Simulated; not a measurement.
# MgAs+ (singlet): one geometry, many settings at distance As1–Mg2 = 3.537 Å

What do other methods and options give for MgAs+ (singlet) at this geometry, and how long do they take?

Computed with an electronic-structure code, Gaussian basis. Level: the settings change from run to run.

21 further runs of the same task are left out: 12 for a known fault of the program, 6 that didn't finish, 3 set aside as unsound or not needed.

## (1) What is computed

The geometry derives from a PBE0/def2-TZVP stationary point (not a proven minimum). One bond is set to the value named and the two fragments are kept rigid. No spin-orbit coupling is included. The filled d shell of As may be among the frozen orbitals whatever the setting's name suggests; the logs give the count.

2 atoms, charge 1, spin multiplicity 1.

Atoms are counted from 1 here; the program's logs count them from 0.

No contacts short enough for the rule that draws bonds.

Coordinates:

```xyz
2
charge 1, multiplicity 1
As    0.0000    0.0000    0.0000
Mg    0.0000    0.0000    3.5370
```

## (2) CCSD/cc-pVTZ

Contents of in.yaml:

```yaml
crystal:
  periodic: [false, false, false]
  atoms:
    - {symbol: As, position_ang: [0.000000, 0.000000, 0.000000]}
    - {symbol: Mg, position_ang: [0.000000, 0.000000, 3.537000]}
basis:
  gaussian: {orbitals: cc-pVTZ}
total_charge: 1
magnetization: {spin_polarized: false}
hamiltonian: {xc: {name: PBE}}
correlation: {method: ccsd, electrons: outside_noble_gas}
output: {forces: true}
```

The run is started by

```console
> dft run in.yaml --threads 1 --pin off --events-out ev --progress --plain --max-ram 2393MiB
```

What it wrote (excerpt; [...] marks lines left out):

```text
Functional definition: PBE
  name "PBE"
  cite "Perdew, Burke & Ernzerhof, Phys. Rev. Lett. 77, 3865 (1996) doi:10.1103/PhysRevLett.77.3865"
  parent pbe
[...]
475 factors; integrals over basis functions are off by at most 1.5e-3 eV
[...]
mean field -66263.96766213 eV, -2435.1558962527 hartree, gradient 3.4e-6 eV, S^2 0.000000; 13 other end points of the search recorded, 0 dependent functions left out; unrestricted orbitals would lower it
unrestricted determinant -66221.43584528 eV, -2433.5928808126 hartree, S^2 1.8887
19 core orbitals not correlated: weight in the atoms' cores, before any rotation towards them, 1.000 or more for the frozen orbitals, at most 0.000 for the correlated occupied ones
reference -66218.34837748 eV, -2433.4794184639 hartree; 3, 3 occupied and 55, 55 virtual orbitals, 475 factors
second order -3.41212386 eV of doubles, -0.25251956 eV of singles
cycle   1  -3.90683902 eV  change   -4.6e-1 eV  update   1.0e-1
[...]
cycle  21  -4.39875755 eV  change    1.1e-7 eV  update   1.2e-7
WARN: the results are in doubt because among natural orbitals full CI differs from the method by -0.102 eV
[...]
Total energy: -66222.74713504 eV, -2433.6410698224 hartree
Atom 0 at     0.000000     0.000000     0.000000 Å, force    -0.000000     0.000000     1.110568 eV/Å
Atom 1 at     0.000000     0.000000     3.537000 Å, force    -0.000000    -0.000000    -1.110568 eV/Å
Dipole moment:     0.000000    -0.000000     1.999802 e Å
In doubt: among natural orbitals full CI differs from the method by -0.102 eV
```

Wall time 11 s (1 thread of Intel Xeon Platinum 8488C, shared host).

From the report: correlation -4.3988 eV; T1 0.028; largest double amplitude 0.33. The orbitals are Kohn-Sham ones, so correlation energy and T1 don't compare with those on Hartree-Fock orbitals. Mind the lines of doubt at the end of the log.

## (3) HF/def2-TZVP

Contents of in.yaml:

```yaml
crystal:
  periodic: [false, false, false]
  atoms:
    - {symbol: As, position_ang: [0.000000, 0.000000, 0.000000]}
    - {symbol: Mg, position_ang: [0.000000, 0.000000, 3.537000]}
basis:
  gaussian: {orbitals: def2-TZVP}
total_charge: 1
magnetization: {spin_polarized: false}
hamiltonian: {xc: hf}
accuracy: high
output: {forces: true, orbitals: {seedname: orbitals}}
```

Same command.

What it wrote (excerpt; [...] marks lines left out):

```text
Functional definition: HF
  name "HF"
  cite "Fock, Z. Phys. 61, 126 (1930) doi:10.1007/BF01340294"
  parent pbe
[...]
1070 factors; integrals over basis functions are off by at most 4.6e-9 eV
[...]
mean field -66217.71591717 eV, -2433.4561759761 hartree, gradient 5.9e-8 eV, S^2 0.000000; 0 other end points of the search recorded, 0 dependent functions left out
[...]
reference -66217.71591717 eV, -2433.4561759761 hartree; 22, 22 occupied and 58, 58 virtual orbitals, 1070 factors
Total energy: -66217.71591717 eV, -2433.4561759761 hartree
Atom 0 at     0.000000     0.000000     0.000000 Å, force     0.000000     0.000000     1.342013 eV/Å
Atom 1 at     0.000000     0.000000     3.537000 Å, force    -0.000000    -0.000000    -1.342013 eV/Å
Dipole moment:    -0.000000     0.000000     1.805380 e Å
```

Run time: 2.6 s. Hardware: 1 thread of Intel Xeon Platinum 8488C, shared host.

## (4) CCSD on RHF/def2-SVP

Contents of in.yaml:

```yaml
crystal:
  periodic: [false, false, false]
  atoms:
    - {symbol: As, position_ang: [0.000000, 0.000000, 0.000000]}
    - {symbol: Mg, position_ang: [0.000000, 0.000000, 3.537000]}
basis:
  gaussian: {orbitals: def2-SVP}
total_charge: 1
magnetization: {spin_polarized: false}
correlation: {method: ccsd, electrons: valence}
```

Launched as before.

What it wrote (excerpt; [...] marks lines left out):

```text
Functional definition: HF
  name "HF"
  cite "Fock, Z. Phys. 61, 126 (1930) doi:10.1007/BF01340294"
  parent pbe
[...]
457 factors; integrals over basis functions are off by at most 3.3e-4 eV
[...]
mean field -66208.20219937 eV, -2433.1065532956 hartree, gradient 1.0e-6 eV, S^2 0.000000; 8 other end points of the search recorded, 0 dependent functions left out; unrestricted orbitals would lower it
[...]
determinant -66208.20219937 eV, -2433.1065532956 hartree, with singles and doubles -66214.84812856 eV, -2433.3507866886 hartree
determinant -66205.73395292 eV, -2433.0158469115 hartree, with singles and doubles -66211.88218954 eV, -2433.2417904398 hartree
unrestricted determinant -66210.51769872 eV, -2433.1916463272 hartree, S^2 1.8730
10 core orbitals not correlated: weight in the atoms' cores, before any rotation towards them, 1.000 or more for the frozen orbitals, at most 0.000 for the correlated occupied ones
reference -66208.20219937 eV, -2433.1065532956 hartree; 12, 12 occupied and 28, 28 virtual orbitals, 457 factors
second order -5.97544500 eV of doubles, -0.00000000 eV of singles
cycle   1  -6.64524733 eV  change    6.8e-4 eV  update   1.3e-2
[...]
cycle  11  -6.70522101 eV  change   -1.1e-5 eV  update   4.1e-6
Total energy: -66214.90742038 eV, -2433.3529656229 hartree
```

Run time: 3.5 s. Hardware: 1 thread of Intel Xeon Platinum 8488C, shared host.

From the report: correlation -6.7052 eV; T1 0.020; largest double amplitude 0.38.

## (5) CCSD on RHF/6-31G

in.yaml: that of step 4 with these lines changed.

```diff
@@ -6,5 +6,6 @@
 basis:
-  gaussian: {orbitals: def2-SVP}
+  gaussian: {orbitals: 6-31G}
 total_charge: 1
 magnetization: {spin_polarized: false}
-correlation: {method: ccsd, electrons: valence}
+correlation: {method: ccsd, electrons: outside_noble_gas}
+output: {forces: true}
```

Same command.

What it wrote (excerpt; [...] marks lines left out):

```text
Functional definition: HF
  name "HF"
  cite "Fock, Z. Phys. 61, 126 (1930) doi:10.1007/BF01340294"
  parent pbe
[...]
382 factors; integrals over basis functions are off by at most 4.3e-4 eV
[...]
mean field -66208.19615948 eV, -2433.1063313338 hartree, gradient 9.4e-6 eV, S^2 0.000000; 7 other end points of the search recorded, 0 dependent functions left out; unrestricted orbitals would lower it
[...]
determinant -66208.19615948 eV, -2433.1063313338 hartree, with singles and doubles -66210.27758308 eV, -2433.1828222401 hartree
determinant -66205.87881479 eV, -2433.0211704873 hartree, with singles and doubles -66207.76338383 eV, -2433.0904271219 hartree
determinant -66208.19615948 eV, -2433.1063313338 hartree, with singles and doubles -66210.32760862 eV, -2433.1846606448 hartree
unrestricted determinant -66210.19139615 eV, -2433.1796549289 hartree, S^2 1.8338
19 core orbitals not correlated: weight in the atoms' cores, before any rotation towards them, 1.000 or more for the frozen orbitals, at most 0.000 for the correlated occupied ones
reference -66208.19615948 eV, -2433.1063313338 hartree; 3, 3 occupied and 20, 20 virtual orbitals, 382 factors
second order -1.43799262 eV of doubles, -0.00000000 eV of singles
cycle   1  -2.13437630 eV  change   -2.9e-3 eV  update   1.5e-2
[...]
cycle  14  -2.23519534 eV  change    1.1e-6 eV  update   3.1e-7
WARN: the results are in doubt because among natural orbitals full CI differs from the method by -0.089 eV
[...]
Total energy: -66210.43135482 eV, -2433.1884732474 hartree
Atom 0 at     0.000000     0.000000     0.000000 Å, force    -0.000000     0.000000     0.865624 eV/Å
Atom 1 at     0.000000     0.000000     3.537000 Å, force    -0.000000     0.000000    -0.865624 eV/Å
Dipole moment:     0.000000    -0.000000     1.907232 e Å
In doubt: among natural orbitals full CI differs from the method by -0.089 eV
```

It took 2 s on 1 thread of Intel Xeon Platinum 8488C, shared host.

From the report: correlation -2.2352 eV; T1 0.036; largest double amplitude 0.54. The program marks this result as in doubt; its last lines say why.

## (6) BCCD on RHF/cc-pVTZ

Contents of in.yaml:

```yaml
crystal:
  periodic: [false, false, false]
  atoms:
    - {symbol: As, position_ang: [0.000000, 0.000000, 0.000000]}
    - {symbol: Mg, position_ang: [0.000000, 0.000000, 3.537000]}
basis:
  gaussian: {orbitals: cc-pVTZ}
total_charge: 1
magnetization: {spin_polarized: false}
correlation: {method: bccd, electrons: outside_noble_gas}
scf: {lower_state_search: off}
```

Same command.

What it wrote (excerpt; [...] marks lines left out):

```text
Functional definition: HF
  name "HF"
  cite "Fock, Z. Phys. 61, 126 (1930) doi:10.1007/BF01340294"
  parent pbe
[...]
475 factors; integrals over basis functions are off by at most 1.5e-3 eV
[...]
mean field -66219.05390724 eV, -2433.5053462043 hartree, gradient 1.6e-6 eV, S^2 0.000000; 0 other end points of the search recorded, 0 dependent functions left out
19 core orbitals not correlated: weight in the atoms' cores, before any rotation towards them, 1.000 or more for the frozen orbitals, at most 0.000 for the correlated occupied ones
reference -66219.05390724 eV, -2433.5053462043 hartree; 3, 3 occupied and 55, 55 virtual orbitals, 475 factors
second order -3.11461382 eV of doubles, -0.00000000 eV of singles
cycle   1  -3.60752907 eV  change   -4.9e-1 eV  update   1.1e-1
[...]
cycle  16  -4.06272072 eV  change   -3.8e-7 eV  update   3.4e-6
Total energy: -66223.11662796 eV, -2433.6546484370 hartree
Checks for a lower state left out: stability, starts, cluster_reference, orbital_swaps, neighbouring_geometries, increment
```

Wall time 1.3 s (1 thread of Intel Xeon Platinum 8488C, shared host).

From the report: correlation -4.0627 eV; largest double amplitude 0.32.

## (7) NEVPT4(SD)(4,6)/cc-pVDZ

Contents of in.yaml:

```yaml
crystal:
  periodic: [false, false, false]
  atoms:
    - {symbol: As, position_ang: [0.000000, 0.000000, 0.000000]}
    - {symbol: Mg, position_ang: [0.000000, 0.000000, 3.537000]}
basis:
  gaussian: {orbitals: cc-pVDZ}
total_charge: 1
correlation: {method: fic_nevpt4_sd, electrons: outside_noble_gas, active_space: {window: {electrons: 4, orbitals: 6}}}
scf: {lower_state_search: light}
```

Same command.

What it wrote (excerpt; [...] marks lines left out):

```text
Functional definition: HF
  name "HF"
  cite "Fock, Z. Phys. 61, 126 (1930) doi:10.1007/BF01340294"
  parent pbe
[...]
493 factors; integrals over basis functions are off by at most 6.0e-4 eV
[...]
mean field -66216.93742813 eV, -2433.4275670315 hartree, gradient 1.3e-6 eV, S^2 0.000000; 7 other end points of the search recorded, 0 dependent functions left out; unrestricted orbitals would lower it
reference -66216.93742813 eV, -2433.4275670315 hartree; 22, 22 occupied and 23, 23 virtual orbitals, 493 factors
state -66218.92857434 eV, -2433.5007403051 hartree
state -66218.92857434 eV, -2433.5007403051 hartree; corrected -66220.47512948 eV, -2433.5575751584 hartree
state -66218.92249800 eV, -2433.5005170036 hartree
state -66218.92249800 eV, -2433.5005170036 hartree; corrected -66220.45796177 eV, -2433.5569442565 hartree
state -66218.92857434 eV, -2433.5007403051 hartree; corrected -66220.47512948 eV, -2433.5575751584 hartree
state -66218.73721772 eV, -2433.4937080789 hartree
state -66218.73721772 eV, -2433.4937080789 hartree; corrected -66220.77857282 eV, -2433.5687264954 hartree
state -66218.73721772 eV, -2433.4937080789 hartree; corrected -66220.77857282 eV, -2433.5687264954 hartree
the orbitals are reached from a further start. From the first start the search ends at -66218.92830869 eV, -2433.5007305427 hartree
WARN: the results are in doubt because another end's mean lies 0.191 eV lower, and its corrected mean 0.303 eV higher
Total energy: -66220.77857282 eV, -2433.5687264954 hartree
In doubt: another end's mean lies 0.191 eV lower, and its corrected mean 0.303 eV higher
```

Run time: 19 s. Hardware: 1 thread of Intel Xeon Platinum 8488C, shared host.

From the report: 117 determinants; active occupations 1.66, 1.29, 0.70, 0.34, 0.01, 0.01. The program marks this result as in doubt; its last lines say why.

## (8) HF/cc-pVTZ

Contents of in.yaml:

```yaml
crystal:
  periodic: [false, false, false]
  atoms:
    - {symbol: As, position_ang: [0.000000, 0.000000, 0.000000]}
    - {symbol: Mg, position_ang: [0.000000, 0.000000, 3.537000]}
basis:
  gaussian: {orbitals: cc-pVTZ}
total_charge: 1
magnetization: {spin_polarized: false}
hamiltonian: {xc: hf}
output: {orbitals: {seedname: orbitals}}
```

Launched as before.

What it wrote:

```text
Functional definition: HF
  name "HF"
  cite "Fock, Z. Phys. 61, 126 (1930) doi:10.1007/BF01340294"
  parent pbe
  exchange = exact_x
  correlation = 0
825 factors; their error is unknown
mean field evaluation 1: about -66214.8214 eV, gradient 1.8e1 eV
mean field evaluation 2: about -66216.2622 eV, gradient 1.5e1 eV
mean field evaluation 4: about -66216.9147 eV, gradient 7.7e-1 eV
mean field evaluation 8: about -66219.0523 eV, gradient 7.5e-1 eV
mean field evaluation 16: about -66219.0528 eV, gradient 2.8e-5 eV
mean field evaluation 32: about -66217.5389 eV, gradient 3.0e0 eV
mean field evaluation 64: about -66216.9145 eV, gradient 7.6e-1 eV
mean field -66219.05283805 eV, -2433.5053069124 hartree, gradient 2.8e-5 eV, S^2 0.000000; 0 other end points of the search recorded, 0 dependent functions left out
reference -66219.05283805 eV, -2433.5053069124 hartree; 22, 22 occupied and 55, 55 virtual orbitals, 825 factors
Total energy: -66219.05283805 eV, -2433.5053069124 hartree
```

Run time: 1.3 s. Hardware: 1 thread of Intel Xeon Platinum 8488C, shared host.

## (9) CCSD(T)/pcseg-2

Contents of in.yaml:

```yaml
crystal:
  periodic: [false, false, false]
  atoms:
    - {symbol: As, position_ang: [0.000000, 0.000000, 0.000000]}
    - {symbol: Mg, position_ang: [0.000000, 0.000000, 3.537000]}
basis:
  gaussian: {orbitals: pcseg-2}
total_charge: 1
magnetization: {spin_polarized: false}
hamiltonian: {xc: {name: PBE0}}
correlation: {method: ccsd_t, electrons: all}
scf: {lower_state_search: off}
```

Launched as before.

What it wrote (excerpt; [...] marks lines left out):

```text
Functional definition: PBE0
  name "PBE0"
  cite "Adamo & Barone, J. Chem. Phys. 110, 6158 (1999) doi:10.1063/1.478522"
  cite "Perdew, Burke & Ernzerhof, Phys. Rev. Lett. 77, 3865 (1996) doi:10.1103/PhysRevLett.77.3865"
  parent pbe
[...]
461 factors; integrals over basis functions are off by at most 5.6e-4 eV
[...]
mean field -66265.90874966 eV, -2435.2272299039 hartree, gradient 2.3e-6 eV, S^2 0.000000; 0 other end points of the search recorded, 0 dependent functions left out
reference -66217.64441969 eV, -2433.4535484922 hartree; 22, 22 occupied and 40, 40 virtual orbitals, 461 factors
second order -7.11442580 eV of doubles, -0.34691835 eV of singles
cycle   1  -7.11919935 eV  change    1.8e-1 eV  update   1.1e-1
[...]
cycle  13  -7.69213674 eV  change   -1.5e-5 eV  update   1.5e-5
perturbative correction -0.51157738 eV, -0.0188001219 hartree
WARN: these amplitudes may be one of several solutions (largest doubles amplitude 0.31, level shift 0.60 eV)
Total energy: -66225.84813381 eV, -2433.7550294253 hartree
Checks for a lower state left out: stability, starts, cluster_reference, orbital_swaps, neighbouring_geometries, increment
```

It took 3.3 s on 1 thread of Intel Xeon Platinum 8488C, shared host.

From the report: correlation -8.2037 eV; T1 0.008; largest double amplitude 0.31. The orbitals are Kohn-Sham ones, so correlation energy and T1 don't compare with those on Hartree-Fock orbitals. The report flags that the cluster equations may have other roots.

## (10) MP2 on RHF/STO-3G

Contents of in.yaml:

```yaml
crystal:
  periodic: [false, false, false]
  atoms:
    - {symbol: As, position_ang: [0.000000, 0.000000, 0.000000]}
    - {symbol: Mg, position_ang: [0.000000, 0.000000, 3.537000]}
basis:
  gaussian: {orbitals: STO-3G}
total_charge: 1
magnetization: {spin_polarized: false}
correlation: {method: mp2, electrons: outside_noble_gas}
accuracy: high
```

Same command.

What it wrote (excerpt; [...] marks lines left out):

```text
Functional definition: HF
  name "HF"
  cite "Fock, Z. Phys. 61, 126 (1930) doi:10.1007/BF01340294"
  parent pbe
[...]
335 factors; integrals over basis functions are off by at most 8.7e-9 eV
[...]
mean field -65471.95793513 eV, -2406.0500756289 hartree, gradient 9.6e-8 eV, S^2 0.000000; 8 other end points of the search recorded, 0 dependent functions left out; unrestricted orbitals would lower it
[...]
unrestricted determinant -65475.60351529 eV, -2406.1840482289 hartree, S^2 1.9489
19 core orbitals not correlated: weight in the atoms' cores, before any rotation towards them, 1.000 or more for the frozen orbitals, at most 0.000 for the correlated occupied ones
reference -65471.95793513 eV, -2406.0500756289 hartree; 3, 3 occupied and 5, 5 virtual orbitals, 335 factors
second order -1.63154028 eV of doubles, -0.00000000 eV of singles
WARN: the method's energy lies above the unrestricted determinant's, so it is not that of the lowest state
Total energy: -65473.58947541 eV, -2406.1100336284 hartree
```

It took 0.72 s on 1 thread of Intel Xeon Platinum 8488C, shared host.

The report marks this result as in doubt.

## (11) The runs in one table

 † marks a result that the program doubts.

```
                               level         correlated  functions  energy (eV)    time
    CCSD/cc-pVTZ (on PBE orbitals) †  outside noble gas         77  -66222.7471    11 s
                        HF/def2-TZVP                            80  -66217.7159   2.6 s
                CCSD on RHF/def2-SVP            valence         50  -66214.9074   3.5 s
                 CCSD on RHF/6-31G †  outside noble gas         42  -66210.4314     2 s
                 BCCD on RHF/cc-pVTZ  outside noble gas         77  -66223.1166   1.3 s
           NEVPT4(SD)(4,6)/cc-pVDZ †  outside noble gas         45  -66220.7786    19 s
                          HF/cc-pVTZ                            77  -66219.0528   1.3 s
CCSD(T)/pcseg-2 (on PBE0 orbitals) †                all         62  -66225.8481   3.3 s
                 MP2 on RHF/STO-3G †  outside noble gas         27  -65473.5895  0.72 s
```

## (12) Summary of results

| quantity | value |
| --- | --- |
| runs | 9 |
| quickest | MP2 on RHF/STO-3G †, 0.72 s |
| slowest | NEVPT4(SD)(4,6)/cc-pVDZ †, 19 s |

In words: Total energies in different bases, with other cores or another treatment of relativity can't be set against each other. NEVPT4(SD)(4,6)/cc-pVDZ † took 26 times as long as MP2 on RHF/STO-3G †; the jobs differ in more than the method.
